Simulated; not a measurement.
**CH5FOSSi2: single points with varied inputs**

Aim: run CH5FOSSi2 under a spread of inputs, and see what each costs and gives.

Program: an electronic-structure code, Gaussian basis. Level of theory: the settings change from run to run. These are calculated values, not measurements.

## 1. The geometry

The structure was relaxed beforehand with PBE0-D4 in a triple-zeta def2 set.

SMILES `F[SiH]([SiH3])OC=S`, 11 atoms, charge 0, spin multiplicity 1.

Atoms are counted from 1 here; the program's logs count them from 0.

Bond lengths: F1–Si2 1.596 Å, Si2–Si3 2.347 Å, Si2–O4 1.670 Å, Si2–H7 1.477 Å, Si3–H8 1.486 Å, Si3–H9 1.485 Å, Si3–H10 1.486 Å, O4–C5 1.333 Å, C5–S6 1.604 Å, C5–H11 1.096 Å. Angles: F1–Si2–Si3 108.7°, F1–Si2–O4 107.8°, F1–Si2–H7 108.3°, Si3–Si2–O4 112.0°, Si3–Si2–H7 115.8°, O4–Si2–H7 103.9°, Si2–Si3–H8 110.4°, Si2–Si3–H9 108.6°, Si2–Si3–H10 108.8°, H8–Si3–H9 109.6°, H8–Si3–H10 109.6°, H9–Si3–H10 109.8°, Si2–O4–C5 126.5°, O4–C5–S6 124.4°, O4–C5–H11 114.0°, S6–C5–H11 121.7°.

## 2. LC-wPBE/def2-TZVPP

Options: charge +1, multiplicity 2, restricted open-shell orbitals.

File in.yaml:

```yaml
crystal:
  periodic: [false, false, false]
  atoms:
    - {symbol: F, position_ang: [-0.589228, 1.829458, 1.255742]}
    - {symbol: Si, position_ang: [0.361153, 1.103680, 0.198886]}
    - {symbol: Si, position_ang: [1.040534, -0.958817, 1.088213]}
    - {symbol: O, position_ang: [-0.500486, 0.919868, -1.219240]}
    - {symbol: C, position_ang: [-1.426937, -0.004975, -1.470379]}
    - {symbol: S, position_ang: [-2.249223, -0.113174, -2.843205]}
    - {symbol: H, position_ang: [1.446360, 2.036707, -0.164449]}
    - {symbol: H, position_ang: [-0.142983, -1.780685, 1.452016]}
    - {symbol: H, position_ang: [1.862865, -0.704863, 2.298837]}
    - {symbol: H, position_ang: [1.851442, -1.675486, 0.070161]}
    - {symbol: H, position_ang: [-1.588298, -0.708914, -0.645985]}
basis:
  gaussian: {orbitals: def2-TZVPP}
total_charge: 1
magnetization: {spin_polarized: false, initial_magnetization: 1}
hamiltonian: {xc: {name: LC-wPBE}}
```

The run is started by

```sh
> dft run in.yaml --threads 4 --pin off --events-out ev --progress --plain --max-ram 10444MiB
```

What it wrote:

```text
Functional definition: LC-wPBE
  name "LC-wPBE"
  cite "Vydrov & Scuseria, J. Chem. Phys. 125, 234109 (2006) doi:10.1063/1.2409292"
  cite "Heyd & Scuseria, J. Chem. Phys. 120, 7274 (2004) doi:10.1063/1.1668634"
  cite "Ernzerhof & Perdew, J. Chem. Phys. 109, 3313 (1998) doi:10.1063/1.476928"
  cite "Perdew, Burke & Ernzerhof, Phys. Rev. Lett. 77, 3865 (1996) doi:10.1103/PhysRevLett.77.3865"
  parent pbe
  parameter omega = 0.4/bohr
  exchange = pbe_x_sr(omega) + exact_x_lr(omega)
  correlation = pbe_c
1642 factors; their error is unknown
505 factors; integrals over basis functions are off by at most 2.6e-5 eV
mean field evaluation 1: about -32447.0443 eV, gradient 7.8e1 eV
mean field evaluation 2: about -32421.6488 eV, gradient 1.3e2 eV
mean field evaluation 4: about -32457.4243 eV, gradient 7.2e0 eV
mean field evaluation 8: about -32457.5592 eV, gradient 3.7e-1 eV
mean field evaluation 16: about -32457.5187 eV, gradient 1.2e-3 eV
mean field -32457.51867136 eV, -1192.7918106760 hartree, gradient 4.3e-5 eV, S^2 0.750000; 2 other end points of the search recorded, 0 dependent functions left out
reference -32457.51867137 eV, -1192.7918106764 hartree; 36, 35 occupied and 253, 254 virtual orbitals, 1642 factors
Total energy: -32457.51867137 eV, -1192.7918106764 hartree
```

It took 11 s on 4 threads of Arm Neoverse V1, shared host; peak memory 0.84 GiB.

## 3. wPBEh/def2-SVP

Options: the search for lower states set to light.

in.yaml: that of step 2 with these lines changed.

```diff
@@ -15,5 +15,4 @@
 basis:
-  gaussian: {orbitals: def2-TZVPP}
-total_charge: 1
-magnetization: {spin_polarized: false, initial_magnetization: 1}
-hamiltonian: {xc: {name: LC-wPBE}}
+  gaussian: {orbitals: def2-SVP}
+hamiltonian: {xc: {name: wPBEh}}
+scf: {lower_state_search: light}
```

Launched as before.

What it wrote (excerpt; [...] marks lines left out):

```text
Functional definition: wPBEh
  name "wPBEh"
  cite "Heyd, Scuseria & Ernzerhof, J. Chem. Phys. 118, 8207 (2003) doi:10.1063/1.1564060"
  cite "Krukau, Vydrov, Izmaylov & Scuseria, J. Chem. Phys. 125, 224106 (2006) doi:10.1063/1.2404663"
  cite "Heyd & Scuseria, J. Chem. Phys. 120, 7274 (2004) doi:10.1063/1.1668634"
  cite "Ernzerhof & Perdew, J. Chem. Phys. 109, 3313 (1998) doi:10.1063/1.476928"
  cite "Perdew, Burke & Ernzerhof, Phys. Rev. Lett. 77, 3865 (1996) doi:10.1103/PhysRevLett.77.3865"
  parent pbe
[...]
1148 factors; integrals over basis functions are off by at most 1.2e-3 eV
114 factors; integrals over basis functions are off by at most 3.9e-7 eV
[...]
mean field -32447.07333627 eV, -1192.4079516918 hartree, gradient 2.1e-5 eV, S^2 0.000000; 0 other end points of the search recorded, 0 dependent functions left out
reference -32447.07337178 eV, -1192.4079529965 hartree; 36, 36 occupied and 85, 85 virtual orbitals, 1148 factors
Total energy: -32447.07337178 eV, -1192.4079529965 hartree
```

Wall time 1.8 s (4 threads of Arm Neoverse V1, shared host).

## 4. PBEsol/aug-pcseg-2

Set apart from the defaults: charge +1, multiplicity 2, D3(BJ) with three-body dispersion.

in.yaml: that of step 3 with these lines changed.

```diff
@@ -15,4 +15,6 @@
 basis:
-  gaussian: {orbitals: def2-SVP}
-hamiltonian: {xc: {name: wPBEh}}
-scf: {lower_state_search: light}
+  gaussian: {orbitals: aug-pcseg-2}
+total_charge: 1
+magnetization: {spin_polarized: true, initial_magnetization: 1}
+hamiltonian: {xc: {name: PBEsol}, dispersion: d3bjatm}
+output: {forces: true}
```

Launched as before.

What it wrote (excerpt; [...] marks lines left out):

```text
Functional definition: PBEsol
  name "PBEsol"
  cite "Perdew et al., Phys. Rev. Lett. 100, 136406 (2008) doi:10.1103/PhysRevLett.100.136406"
  cite "Perdew, Burke & Ernzerhof, Phys. Rev. Lett. 77, 3865 (1996) doi:10.1103/PhysRevLett.77.3865"
  parent pbesol
[...]
1893 factors; their error is unknown
[...]
mean field -32385.40250638 eV, -1190.1415904952 hartree, gradient 8.6e-6 eV, S^2 0.753889; 6 other end points of the search recorded, 0 dependent functions left out
[...]
reference -32385.40257899 eV, -1190.1415931635 hartree; 36, 35 occupied and 367, 368 virtual orbitals, 1893 factors
Total energy: -32385.53431640 eV, -1190.1464344242 hartree
Atom 0 at    -0.589228     1.829458     1.255742 Å, force    -0.020752    -0.224112    -0.194996 eV/Å
Atom 1 at     0.361153     1.103680     0.198886 Å, force     0.597180     0.866067     1.249352 eV/Å
Atom 2 at     1.040534    -0.958817     1.088213 Å, force     0.152485    -0.813322     0.249674 eV/Å
Atom 3 at    -0.500486     0.919868    -1.219240 Å, force    -1.717819    -1.091973    -1.627022 eV/Å
Atom 4 at    -1.426937    -0.004975    -1.470379 Å, force     1.783442     1.276743     1.323937 eV/Å
Atom 5 at    -2.249223    -0.113174    -2.843205 Å, force    -0.498030     0.035648    -0.903626 eV/Å
Atom 6 at     1.446360     2.036707    -0.164449 Å, force     0.181805     0.044942    -0.101435 eV/Å
Atom 7 at    -0.142983    -1.780685     1.452016 Å, force    -0.249205     0.008206    -0.026745 eV/Å
Atom 8 at     1.862865    -0.704863     2.298837 Å, force     0.033727     0.340748     0.126214 eV/Å
Atom 9 at     1.851442    -1.675486     0.070161 Å, force     0.042283     0.067678    -0.289139 eV/Å
Atom 10 at    -1.588298    -0.708914    -0.645985 Å, force    -0.305116    -0.510624     0.193785 eV/Å
Dipole moment:    -0.132525    -0.499100    -0.461518 e Å
```

Run time: 43 s. Hardware: 4 threads of Arm Neoverse V1, shared host; peak memory 1.4 GiB.

Largest force 2.606 eV/Å, ⟨S²⟩ 0.754.

## 5. PBE/def2-mTZVP

This run has charge -1, multiplicity 2, D4 dispersion, the search for lower states set to off.

in.yaml: that of step 4 with these lines changed.

```diff
@@ -15,6 +15,7 @@
 basis:
-  gaussian: {orbitals: aug-pcseg-2}
-total_charge: 1
+  gaussian: {orbitals: def2-mTZVP}
+total_charge: -1
 magnetization: {spin_polarized: true, initial_magnetization: 1}
-hamiltonian: {xc: {name: PBEsol}, dispersion: d3bjatm}
+hamiltonian: {xc: {name: PBE}, dispersion: d4}
+scf: {lower_state_search: off}
 output: {forces: true}
```

Same command.

What it wrote (excerpt; [...] marks lines left out):

```text
Functional definition: PBE
  name "PBE"
  cite "Perdew, Burke & Ernzerhof, Phys. Rev. Lett. 77, 3865 (1996) doi:10.1103/PhysRevLett.77.3865"
  parent pbe
[...]
1353 factors; their error is unknown
[...]
mean field -32458.54265690 eV, -1192.8294414507 hartree, gradient 4.9e-6 eV, S^2 0.752671; 0 other end points of the search recorded, 0 dependent functions left out
[...]
reference -32458.54270796 eV, -1192.8294433271 hartree; 37, 36 occupied and 106, 107 virtual orbitals, 1353 factors
Total energy: -32458.87124941 eV, -1192.8415170028 hartree
Atom 0 at    -0.589228     1.829458     1.255742 Å, force    -0.930270     0.821454     1.363486 eV/Å
Atom 1 at     0.361153     1.103680     0.198886 Å, force     0.958166    -1.029910    -1.509556 eV/Å
Atom 2 at     1.040534    -0.958817     1.088213 Å, force    -0.431288     0.941600    -0.349007 eV/Å
Atom 3 at    -0.500486     0.919868    -1.219240 Å, force     1.702967     1.465776     0.507023 eV/Å
Atom 4 at    -1.426937    -0.004975    -1.470379 Å, force    -0.046213    -1.315687     2.087366 eV/Å
Atom 5 at    -2.249223    -0.113174    -2.843205 Å, force    -1.612996    -0.195823    -2.896338 eV/Å
Atom 6 at     1.446360     2.036707    -0.164449 Å, force     0.174553     0.456880     0.103644 eV/Å
Atom 7 at    -0.142983    -1.780685     1.452016 Å, force    -0.092220    -0.550534     0.275338 eV/Å
Atom 8 at     1.862865    -0.704863     2.298837 Å, force     0.228445    -0.084099     0.317053 eV/Å
Atom 9 at     1.851442    -1.675486     0.070161 Å, force     0.106116    -0.395513    -0.166727 eV/Å
Atom 10 at    -1.588298    -0.708914    -0.645985 Å, force    -0.057260    -0.114145     0.267717 eV/Å
Dipole moment:     0.731366     0.013731     0.944586 e Å
Checks for a lower state left out: stability, starts, cluster_reference, orbital_swaps, neighbouring_geometries, increment
```

Run time: 2.2 s. Hardware: 4 threads of Arm Neoverse V1, shared host.

Largest force 3.321 eV/Å, ⟨S²⟩ 0.753.

## 6. wB97X-V/STO-3G

Options: unrestricted orbitals.

in.yaml: that of step 5 with these lines changed.

```diff
@@ -15,7 +15,4 @@
 basis:
-  gaussian: {orbitals: def2-mTZVP}
-total_charge: -1
-magnetization: {spin_polarized: true, initial_magnetization: 1}
-hamiltonian: {xc: {name: PBE}, dispersion: d4}
-scf: {lower_state_search: off}
-output: {forces: true}
+  gaussian: {orbitals: STO-3G}
+magnetization: {spin_polarized: true, initial_magnetization: 0}
+hamiltonian: {xc: {name: wB97X-V}}
```

The command is unchanged.

What it wrote (excerpt; [...] marks lines left out):

```text
Functional definition: wB97X-V
  name "wB97X-V"
  cite "Mardirossian & Head-Gordon, Phys. Chem. Chem. Phys. 16, 9904 (2014) doi:10.1039/C3CP54374A"
  cite "Becke, J. Chem. Phys. 107, 8554 (1997) doi:10.1063/1.475007"
  cite "Vydrov & Van Voorhis, J. Chem. Phys. 133, 244103 (2010) doi:10.1063/1.3521275"
[...]
      + integral(e_c_pw_opposite_spin*poly(b97_u_opposite, cos0, cos1)) + vv10(b, c)
570 factors; integrals over basis functions are off by at most 3.8e-5 eV
228 factors; integrals over basis functions are off by at most 1.3e-6 eV
[...]
mean field -32084.80994381 eV, -1179.0950175698 hartree, gradient 4.5e-5 eV, S^2 0.000000; 1 other end points of the search recorded, 0 dependent functions left out
reference -32084.80994255 eV, -1179.0950175235 hartree; 36, 36 occupied and 11, 11 virtual orbitals, 570 factors
Total energy: -32084.80994255 eV, -1179.0950175235 hartree
```

It took 4.3 s on 4 threads of Arm Neoverse V1, shared host.

⟨S²⟩ 0.000.

## 7. RPBE/def2-TZVP

This run has D4 dispersion.

in.yaml: that of step 6 with these lines changed.

```diff
@@ -15,4 +15,3 @@
 basis:
-  gaussian: {orbitals: STO-3G}
-magnetization: {spin_polarized: true, initial_magnetization: 0}
-hamiltonian: {xc: {name: wB97X-V}}
+  gaussian: {orbitals: def2-TZVP}
+hamiltonian: {xc: {name: RPBE}, dispersion: d4}
```

The command is unchanged.

What it wrote:

```text
Functional definition: RPBE
  name "RPBE"
  cite "Hammer, Hansen & Nørskov, Phys. Rev. B 59, 7413 (1999) doi:10.1103/PhysRevB.59.7413"
  cite "Perdew, Burke & Ernzerhof, Phys. Rev. Lett. 77, 3865 (1996) doi:10.1103/PhysRevLett.77.3865"
  parameter kappa = 0.804
  parameter beta = 0.06672455060314922
  exchange = rpbe_x(kappa = kappa, mu = beta*pi^2/3)
  correlation = pbe_c(beta = beta)
1472 factors; their error is unknown
mean field evaluation 1: about -32466.2122 eV, gradient 6.9e1 eV
mean field evaluation 2: about -32419.1897 eV, gradient 1.6e2 eV
mean field evaluation 4: about -32474.8283 eV, gradient 1.9e1 eV
mean field evaluation 8: about -32475.4309 eV, gradient 2.1e-1 eV
mean field evaluation 16: about -32475.4064 eV, gradient 1.6e-4 eV
mean field -32475.40636742 eV, -1193.4491713815 hartree, gradient 4.2e-5 eV, S^2 0.000000; 0 other end points of the search recorded, 0 dependent functions left out
reference -32475.40641638 eV, -1193.4491731808 hartree; 36, 36 occupied and 198, 198 virtual orbitals, 1472 factors
Total energy: -32476.36603086 eV, -1193.4844383625 hartree
```

Run time: 2.4 s. Hardware: 4 threads of Arm Neoverse V1, shared host.

## 8. B3LYP5/cc-pVTZ

This run has atoms shaken by 0.03 Å, relativity set to scalar.

File in.yaml:

```yaml
crystal:
  periodic: [false, false, false]
  atoms:
    - {symbol: F, position_ang: [-0.539114, 1.821415, 1.291858]}
    - {symbol: Si, position_ang: [0.347006, 1.121669, 0.220795]}
    - {symbol: Si, position_ang: [1.026342, -0.947005, 1.062743]}
    - {symbol: O, position_ang: [-0.506014, 0.897388, -1.168910]}
    - {symbol: C, position_ang: [-1.439026, -0.012150, -1.498867]}
    - {symbol: S, position_ang: [-2.284291, -0.099831, -2.816252]}
    - {symbol: H, position_ang: [1.422371, 2.029319, -0.200518]}
    - {symbol: H, position_ang: [-0.178732, -1.802448, 1.416957]}
    - {symbol: H, position_ang: [1.850196, -0.674661, 2.318040]}
    - {symbol: H, position_ang: [1.836060, -1.713967, 0.080344]}
    - {symbol: H, position_ang: [-1.641173, -0.688826, -0.639541]}
basis:
  gaussian: {orbitals: cc-pVTZ}
hamiltonian: {xc: {name: B3LYP5}, pseudopotentials: {relativity: scalar}}
```

The command is unchanged.

What it wrote (excerpt; [...] marks lines left out):

```text
Functional definition: B3LYP5
  name "B3LYP5"
  cite "Stephens, Devlin, Chabalowski & Frisch, J. Phys. Chem. 98, 11623 (1994) doi:10.1021/j100096a001"
  cite "Becke, Phys. Rev. A 38, 3098 (1988) doi:10.1103/PhysRevA.38.3098"
  cite "Lee, Yang & Parr, Phys. Rev. B 37, 785 (1988) doi:10.1103/PhysRevB.37.785"
  cite "Vosko, Wilk & Nusair, Can. J. Phys. 58, 1200 (1980) doi:10.1139/p80-159"
[...]
1629 factors; their error is unknown
[...]
mean field -32531.80734321 eV, -1195.5218690119 hartree, gradient 8.3e-5 eV, S^2 0.000000; 0 other end points of the search recorded, 0 dependent functions left out
reference -32531.80764966 eV, -1195.5218802739 hartree; 36, 36 occupied and 226, 226 virtual orbitals, 1629 factors
Total energy: -32531.80764966 eV, -1195.5218802739 hartree
Relativity: scalar
```

Wall time 4 s (4 threads of Arm Neoverse V1, shared host).

## 9. SPW92/ANO-RCC-VTZP

This run has multiplicity 3, a grid of angular degree 23, finite nuclei, a point charge of 0.50 e beside it.

File in.yaml:

```yaml
crystal:
  periodic: [false, false, false]
  atoms:
    - {symbol: F, position_ang: [-0.589228, 1.829458, 1.255742]}
    - {symbol: Si, position_ang: [0.361153, 1.103680, 0.198886]}
    - {symbol: Si, position_ang: [1.040534, -0.958817, 1.088213]}
    - {symbol: O, position_ang: [-0.500486, 0.919868, -1.219240]}
    - {symbol: C, position_ang: [-1.426937, -0.004975, -1.470379]}
    - {symbol: S, position_ang: [-2.249223, -0.113174, -2.843205]}
    - {symbol: H, position_ang: [1.446360, 2.036707, -0.164449]}
    - {symbol: H, position_ang: [-0.142983, -1.780685, 1.452016]}
    - {symbol: H, position_ang: [1.862865, -0.704863, 2.298837]}
    - {symbol: H, position_ang: [1.851442, -1.675486, 0.070161]}
    - {symbol: H, position_ang: [-1.588298, -0.708914, -0.645985]}
basis:
  gaussian: {orbitals: ANO-RCC-VTZP, final_grid: {core_spheres: 8, valence_spheres: 7, degree: 23}, nuclear_model: gaussian, point_charges: [{charge: 0.50, position_ang: [6.253, -0.389, 0.483]}]}
magnetization: {spin_polarized: true, initial_magnetization: 2}
hamiltonian: {xc: {name: SPW92}}
output: {forces: true}
```

Same command.

What it wrote (excerpt; [...] marks lines left out):

```text
Functional definition: SPW92
  name "SPW92"
  cite "Dirac, Proc. Camb. Phil. Soc. 26, 376 (1930) doi:10.1017/S0305004100016108"
  cite "Slater, Phys. Rev. 81, 385 (1951) doi:10.1103/PhysRev.81.385"
  cite "Perdew & Wang, Phys. Rev. B 45, 13244 (1992) doi:10.1103/PhysRevB.45.13244"
[...]
1945 factors; their error is unknown
[...]
mean field -32399.48377090 eV, -1190.6590674218 hartree, gradient 8.0e-6 eV, S^2 2.002404; 6 other end points of the search recorded, 0 dependent functions left out
[...]
reference -32399.48384044 eV, -1190.6590699771 hartree; 37, 35 occupied and 225, 227 virtual orbitals, 1945 factors
Total energy: -32399.48384044 eV, -1190.6590699771 hartree
Relativity: scalar
Atom 0 at    -0.589228     1.829458     1.255742 Å, force    -0.098918     0.054091     0.267361 eV/Å
Atom 1 at     0.361153     1.103680     0.198886 Å, force    -0.292860    -0.317994    -0.708904 eV/Å
Atom 2 at     1.040534    -0.958817     1.088213 Å, force    -0.348578     0.326066    -0.195883 eV/Å
Atom 3 at    -0.500486     0.919868    -1.219240 Å, force     1.213483     1.007109     0.358178 eV/Å
Atom 4 at    -1.426937    -0.004975    -1.470379 Å, force     1.090368    -0.398083     2.716298 eV/Å
Atom 5 at    -2.249223    -0.113174    -2.843205 Å, force    -1.432894    -0.216278    -2.414767 eV/Å
Atom 6 at     1.446360     2.036707    -0.164449 Å, force     0.134378     0.173859    -0.040865 eV/Å
Atom 7 at    -0.142983    -1.780685     1.452016 Å, force    -0.083640    -0.132921     0.069994 eV/Å
Atom 8 at     1.862865    -0.704863     2.298837 Å, force     0.127884     0.022037     0.149074 eV/Å
Atom 9 at     1.851442    -1.675486     0.070161 Å, force     0.128798    -0.096408    -0.115768 eV/Å
Atom 10 at    -1.588298    -0.708914    -0.645985 Å, force    -0.442158    -0.419701    -0.083317 eV/Å
Dipole moment:     0.023491    -0.253911     0.032081 e Å
```

It took 14 s on 4 threads of Arm Neoverse V1, shared host; peak memory 0.98 GiB.

Largest force 2.954 eV/Å, dipole 1.23 D, ⟨S²⟩ 2.002.

## 10. RPA/aug-pcseg-2

Set apart from the defaults: high accuracy.

in.yaml: that of step 9 with these lines changed.

```diff
@@ -15,5 +15,5 @@
 basis:
-  gaussian: {orbitals: ANO-RCC-VTZP, final_grid: {core_spheres: 8, valence_spheres: 7, degree: 23}, nuclear_model: gaussian, point_charges: [{charge: 0.50, position_ang: [6.253, -0.389, 0.483]}]}
-magnetization: {spin_polarized: true, initial_magnetization: 2}
-hamiltonian: {xc: {name: SPW92}}
-output: {forces: true}
+  gaussian: {orbitals: aug-pcseg-2}
+hamiltonian: {xc: {name: PBE}}
+correlation: {method: rpa}
+accuracy: high
```

Same command.

What it wrote (excerpt; [...] marks lines left out):

```text
Functional definition: PBE
  name "PBE"
  cite "Perdew, Burke & Ernzerhof, Phys. Rev. Lett. 77, 3865 (1996) doi:10.1103/PhysRevLett.77.3865"
  parent pbe
[...]
6222 factors; integrals over basis functions are off by at most 5.2e-9 eV
[...]
mean field -32460.13496169 eV, -1192.8879575725 hartree, gradient 1.1e-8 eV, S^2 0.000000; 0 other end points of the search recorded, 0 dependent functions left out
18 core orbitals not correlated: weight in the atoms' cores, before any rotation towards them, 1.000 or more for the frozen orbitals, at most 0.000 for the correlated occupied ones
reference -32397.72626413 eV, -1190.5944802391 hartree; 18, 18 occupied and 367, 367 virtual orbitals, 6222 factors
Total energy: -32444.46307609 eV, -1192.3120263994 hartree
```

Wall time 1.9 min (4 threads of Arm Neoverse V1, shared host); peak memory 6.3 GiB.

## 11. All runs side by side

| level | charge | multiplicity | geometry | functions | energy (eV) | time |
| --- | --- | --- | --- | --- | --- | --- |
| LC-wPBE/def2-TZVPP | 1 | 2 | relaxed | 289 | -32457.519 | 11 s |
| wPBEh/def2-SVP | 0 | 1 | relaxed | 121 | -32447.073 | 1.8 s |
| PBEsol/aug-pcseg-2 | 1 | 2 | relaxed | 403 | -32385.534 | 43 s |
| PBE/def2-mTZVP | -1 | 2 | relaxed | 143 | -32458.871 | 2.2 s |
| wB97X-V/STO-3G | 0 | 1 | relaxed | 47 | -32084.810 | 4.3 s |
| RPBE/def2-TZVP | 0 | 1 | relaxed | 234 | -32476.366 | 2.4 s |
| B3LYP5/cc-pVTZ | 0 | 1 | shaken | 262 | -32531.808 | 4 s |
| SPW92/ANO-RCC-VTZP | 0 | 3 | relaxed, point charge | 262 | -32399.484 | 14 s |
| RPA/aug-pcseg-2 | 0 | 1 | relaxed | 403 | -32444.463 | 1.9 min |

## 12. Outcome

```
                                         quantity                     value
                                             runs                         9
                                         quickest     wPBEh/def2-SVP, 1.8 s
                                          slowest  RPA/aug-pcseg-2, 1.9 min
spread of total energies, same state and geometry                  391.6 eV
```

**Reading.** RPA/aug-pcseg-2 took 66 times as long as wPBEh/def2-SVP. The jobs differ in tasks and options as well as level. The totals spread over 392 eV; they can't be compared across methods or bases.
